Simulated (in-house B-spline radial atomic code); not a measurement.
**Np¹⁴⁺: starting-point dependence of G0W0 and RPA**

G0W0 and RPA are one-shot methods. How much does the choice of start matter for Np¹⁴⁺?

Program: an in-house B-spline radial atomic code, version 1. Level of theory: RPA, second order, AC-SOSEX and G0W0 (contour deformation) on a scalar-relativistic mean field, all electrons; no spin-orbit coupling, Breit or QED terms, no two-electron picture change. These are calculated values, not measurements, unless marked.

## (1) The atom as given

```
element               : neptunium (Z = 93)
charge                : +14
electrons             : 79
configuration         : [Xe] 4f14 5d10 6s1
next ion, run as well : [Xe] 4f14 5d10
Hamiltonian           : scalar-relativistic (spin-free one-electron X2C), finite nucleus
starts                : Hartree-Fock, PBE, PBEsol, CAM-B3LYP
```

Outer shells as boxes (Hund's rule):

Np14+
```
[Xe] core
4f [↑↓][↑↓][↑↓][↑↓][↑↓][↑↓][↑↓]
5d [↑↓][↑↓][↑↓][↑↓][↑↓]
6s [↑ ]
```

## (2) The run with the Hartree-Fock start

Settings, as recorded:

```ini
Z = 93
electrons = 79.0
configuration = [Xe] 4f14 5d10 6s1
hamiltonian = x2c
method = hf
lmax = 9
rms_radius = 5.743554869145866
spin_polarised = True
box_radius = 5.25
intervals = 63
```

Launch:

```console
python run_gw.py task.json out
```

task.json lists these runs, among others, and the program works through them in turn.

The program writes no log. Results of the run, from its result record (rounded, main fields):

```text
{
  "status": "converged",
  "energies [hartree]": {
    "mean_field": -28718.94182,
    "exx_total": -28718.94182,
    "exchange": -479.9833672,
    "rpa": -7.0920228,
    "rpa_summed": -6.8804637,
    "direct_second_order": -7.7397628,
    "second_order_exchange": 1.9392564,
    "sosex": 1.8670549
  },
  "rpa_by_multipole [hartree]": [-1.37828, -2.3256, -1.1752, -0.819722, -0.491539, -0.326665, -0.191329, -0.103181, -0.0450727, -0.0173075, -0.00530347, -0.00114916, -0.000126589],
  "polarisability [bohr^3: independent particles, RPA]": [1.279, 0.839126],
  "gap [hartree]": 1.875777,
  "levels [hartree]": [
    {"name": "6s up", "occ": 1, "e": -9.282034, "sx": -1.231452, "vxc": -1.231452, "sc": -0.0988471, "z": 0.9881008, "qp": -9.382539, "tail": -0.001657257},
    {"name": "5d down", "occ": 1, "e": -12.47654, "sx": -2.461244, "vxc": -2.461244, "sc": -0.02166393, "z": 0.9837171, "qp": -12.50273, "tail": -0.00452378},
    {"name": "5d up", "occ": 1, "e": -12.50245, "sx": -2.479153, "vxc": -2.479153, "sc": -0.01670611, "z": 0.9769833, "qp": -12.52364, "tail": -0.004477267},
    {"name": "6s down", "occ": 0, "e": -8.567895, "sx": -0.4972627, "vxc": -0.4972627, "sc": -0.1176883, "z": 0.9866569, "qp": -8.687198, "tail": -0.001614861}
  ],
  "ion_energies [hartree]": {
    "mean_field": -28709.67001,
    "exx_total": -28709.67001,
    "exchange": -479.3365412,
    "rpa": -6.9924652,
    "rpa_summed": -6.7820636,
    "direct_second_order": -7.6028889,
    "second_order_exchange": 1.912105,
    "sosex": 1.8443141
  }
}
```

Wall time 13 s (1 thread, shared host).

In the record, exx_total is the Hartree-Fock functional on the start's orbitals, rpa_summed the RPA energy up to lmax and rpa the same with the tail beyond it, gap the smallest same-spin excitation energy of the start. For a level, e is the start's value, sx and sc the exchange and correlation self-energies, vxc the start's own term, z the quasi-particle weight, and qp = e + sx − vxc + sc + tail. Deeper levels of weight under 0.85 meet poles of the self-energy and are not shown.

The 6s↑ level moves from -252.58 to -255.31 eV (weight 0.99).

The largest part of the RPA energy comes from multipole 1 (34 % of the sum).

## (3) The run with the PBE start

The settings differ from step 2 so:

```diff
@@ -4,3 +4,3 @@
 hamiltonian = x2c
-method = hf
+method = pbe,pbe
 lmax = 9
```

Main fields:

```text
{
  "status": "converged",
  "energies [hartree]": {
    "mean_field": -28726.51201,
    "exx_total": -28718.87847,
    "exchange": -479.8447092,
    "rpa": -7.451317,
    "rpa_summed": -7.2362591,
    "direct_second_order": -8.2349676,
    "second_order_exchange": 2.0435571,
    "sosex": 1.9556537
  },
  "rpa_by_multipole [hartree]": [-1.45861, -2.46021, -1.2346, -0.858967, -0.511703, -0.339161, -0.197039, -0.105704, -0.0459771, -0.0176123, -0.0053829, -0.00116416, -0.000127522],
  "polarisability [bohr^3: independent particles, RPA]": [1.65565, 0.99337],
  "gap [hartree]": 1.273041,
  "levels [hartree]": [
    {"name": "6s up", "occ": 1, "e": -9.10071, "sx": -1.252652, "vxc": -1.06956, "sc": -0.1109642, "z": 0.9834706, "qp": -9.396494, "tail": -0.001728925},
    {"name": "5d down", "occ": 1, "e": -11.95993, "sx": -2.467833, "vxc": -1.956674, "sc": -0.01391845, "z": 0.9778099, "qp": -12.48962, "tail": -0.004609192},
    {"name": "5d up", "occ": 1, "e": -11.98153, "sx": -2.489855, "vxc": -1.972505, "sc": -0.01308229, "z": 0.9713608, "qp": -12.51653, "tail": -0.004567586},
    {"name": "6s down", "occ": 0, "e": -9.04322, "sx": -0.5323215, "vxc": -1.013077, "sc": -0.1392233, "z": 0.9796973, "qp": -8.703424, "tail": -0.001735487}
  ],
  "ion_energies [hartree]": {
    "mean_field": -28717.09258,
    "exx_total": -28709.60606,
    "exchange": -479.1856746,
    "rpa": -7.3366355,
    "rpa_summed": -7.1228128,
    "direct_second_order": -8.0668647,
    "second_order_exchange": 2.0086273,
    "sosex": 1.9277076
  }
}
```

It took 14 s on 1 thread, shared host.

G0W0 moves 6s↑ down by 8.05 eV, to -255.69 eV.

## (4) The run with the PBEsol start

The settings differ from step 3 so:

```diff
@@ -4,3 +4,3 @@
 hamiltonian = x2c
-method = pbe,pbe
+method = pbesol
 lmax = 9
```

Main fields:

```text
{
  "status": "converged",
  "energies [hartree]": {
    "mean_field": -28718.67023,
    "exx_total": -28718.87467,
    "exchange": -479.7599757,
    "rpa": -7.4533551,
    "rpa_summed": -7.2383173,
    "direct_second_order": -8.2380616,
    "second_order_exchange": 2.0439256,
    "sosex": 1.955923
  },
  "rpa_by_multipole [hartree]": [-1.46002, -2.46066, -1.23475, -0.859033, -0.51172, -0.339147, -0.197028, -0.105693, -0.0459735, -0.0176112, -0.00538205, -0.00116394, -0.000127479],
  "polarisability [bohr^3: independent particles, RPA]": [1.64972, 0.989223],
  "gap [hartree]": 1.274597,
  "levels [hartree]": [
    {"name": "6s up", "occ": 1, "e": -9.104274, "sx": -1.256186, "vxc": -1.076105, "sc": -0.1111786, "z": 0.9834557, "qp": -9.397269, "tail": -0.001735752},
    {"name": "5d down", "occ": 1, "e": -11.95899, "sx": -2.468686, "vxc": -1.955907, "sc": -0.01399674, "z": 0.9778347, "qp": -12.49037, "tail": -0.004609423},
    {"name": "5d up", "occ": 1, "e": -11.98099, "sx": -2.489779, "vxc": -1.971423, "sc": -0.01331596, "z": 0.9709728, "qp": -12.51723, "tail": -0.004564171},
    {"name": "6s down", "occ": 0, "e": -9.037812, "sx": -0.5353697, "vxc": -1.011699, "sc": -0.1394362, "z": 0.9797527, "qp": -8.702663, "tail": -0.001744234}
  ],
  "ion_energies [hartree]": {
    "mean_field": -28709.25184,
    "exx_total": -28709.60261,
    "exchange": -479.1018917,
    "rpa": -7.3385154,
    "rpa_summed": -7.1247094,
    "direct_second_order": -8.0696765,
    "second_order_exchange": 2.0089463,
    "sosex": 1.9279418
  }
}
```

Wall time 14 s (1 thread, shared host).

G0W0 moves 6s↑ down by 7.97 eV, to -255.71 eV.

## (5) The run with the CAM-B3LYP start

The settings differ from step 4 so:

```diff
@@ -4,3 +4,3 @@
 hamiltonian = x2c
-method = pbesol
+method = camb3lyp
 lmax = 9
```

Main fields:

```text
{
  "status": "converged",
  "energies [hartree]": {
    "mean_field": -28727.57003,
    "exx_total": -28718.89687,
    "exchange": -479.8745498,
    "rpa": -7.3520953,
    "rpa_summed": -7.137936,
    "direct_second_order": -8.0918249,
    "second_order_exchange": 2.01263,
    "sosex": 1.9301229
  },
  "rpa_by_multipole [hartree]": [-1.43964, -2.41961, -1.21831, -0.84789, -0.506297, -0.335683, -0.195529, -0.105044, -0.0457455, -0.0175334, -0.00536238, -0.00116008, -0.000127264],
  "polarisability [bohr^3: independent particles, RPA]": [1.47578, 0.919102],
  "gap [hartree]": 1.572157,
  "levels [hartree]": [
    {"name": "6s up", "occ": 1, "e": -9.230352, "sx": -1.2472, "vxc": -1.192481, "sc": -0.1066315, "z": 0.9854191, "qp": -9.393413, "tail": -0.001710736},
    {"name": "5d down", "occ": 1, "e": -12.14384, "sx": -2.465291, "vxc": -2.135048, "sc": -0.01711353, "z": 0.9801156, "qp": -12.49578, "tail": -0.004584426},
    {"name": "6s down", "occ": 0, "e": -8.902407, "sx": -0.5224125, "vxc": -0.8572782, "sc": -0.1312716, "z": 0.9826952, "qp": -8.700514, "tail": -0.001701645}
  ],
  "ion_energies [hartree]": {
    "mean_field": -28718.15551,
    "exx_total": -28709.62421,
    "exchange": -479.2155577,
    "rpa": -7.2437896,
    "rpa_summed": -7.0308516,
    "direct_second_order": -7.9371948,
    "second_order_exchange": 1.9814668,
    "sosex": 1.9046701
  }
}
```

It took 17 s on 1 thread, shared host.

The 6s↑ level moves from -251.17 to -255.61 eV (weight 0.99).

## (6) The members side by side

```csv
start,level,mean field (eV),G0W0 (eV),weight,RPA (hartree),RPA+SOSEX (hartree),"α, direct RPA (bohr³)",time,miss (eV)
Hartree-Fock,6s↑,-252.58,-255.31,0.988,-7.09202,-5.22497,0.8391,13 s,+3.31
PBE,6s↑,-247.64,-255.69,0.983,-7.45132,-5.49566,0.9934,14 s,+3.69
PBEsol,6s↑,-247.74,-255.71,0.983,-7.45336,-5.49743,0.9892,14 s,+3.71
CAM-B3LYP,6s↑,-251.17,-255.61,0.985,-7.35210,-5.42197,0.9191,17 s,+3.61
```

The miss is the G0W0 removal energy (the level with its sign changed) less the tabulated theoretical ionisation energy, 252.00 ± 3 eV. Times are single runs on a shared host.

Energy to remove one electron as a difference of total energies (eV), each species on its own start:

| start | mean field | HF functional | RPA | RPA+SOSEX | second order |
| --- | --- | --- | --- | --- | --- |
| Hartree-Fock | 252.3 | 252.3 | 255.0 | 254.4 | 255.3 |
| PBE | 256.3 | 252.3 | 255.4 | 254.7 | 255.9 |
| PBEsol | 256.3 | 252.3 | 255.4 | 254.7 | 255.9 |
| CAM-B3LYP | 256.2 | 252.3 | 255.3 | 254.6 | 255.7 |

## (7) Summary of results

```
                                          quantity                                                              value
   highest level, mean field (range over the runs)                                              -252.58 to -247.64 eV
         highest level, G0W0 (range over the runs)                                              -255.71 to -255.31 eV
                            RPA correlation energy                                           -7.453 to -7.092 hartree
                                         RPA+SOSEX                                         -5.4974 to -5.2250 hartree
tabulated theoretical ionisation energy (6s shell)  252.00 ± 3 eV (NIST Atomic Spectra Database, ionization energies)
               G0W0 removal energy less that value                                                  +3.31 to +3.71 eV
```

G0W0 turns a spread of 4.93 eV among the starts into one of 0.40 eV, 8.1 % of it. Starts without exact exchange bind the level too weakly, through self-interaction, and G0W0 pulls it down by 8.0 eV. The RPA energy is largest in size on PBEsol and smallest on Hartree-Fock, 4.8 % apart. All runs miss the tabulated theoretical ionisation energy, 252.00 ± 3 eV, by about +3.65 eV (+1.4 %), far more than they differ among themselves. The tabulated value's own uncertainty covers most of the miss, so the miss is not established. Read as a removal energy, the bare PBE level is off by -4.36 eV (-1.7 %) and the nearest bare level, Hartree-Fock's, by +0.577 eV. As differences of total energies the mean miss over the starts is 3.3 eV for mean field, 3.3 eV for RPA, 2.6 eV for RPA+SOSEX. The reference's uncertainty exceeds the spread between them.
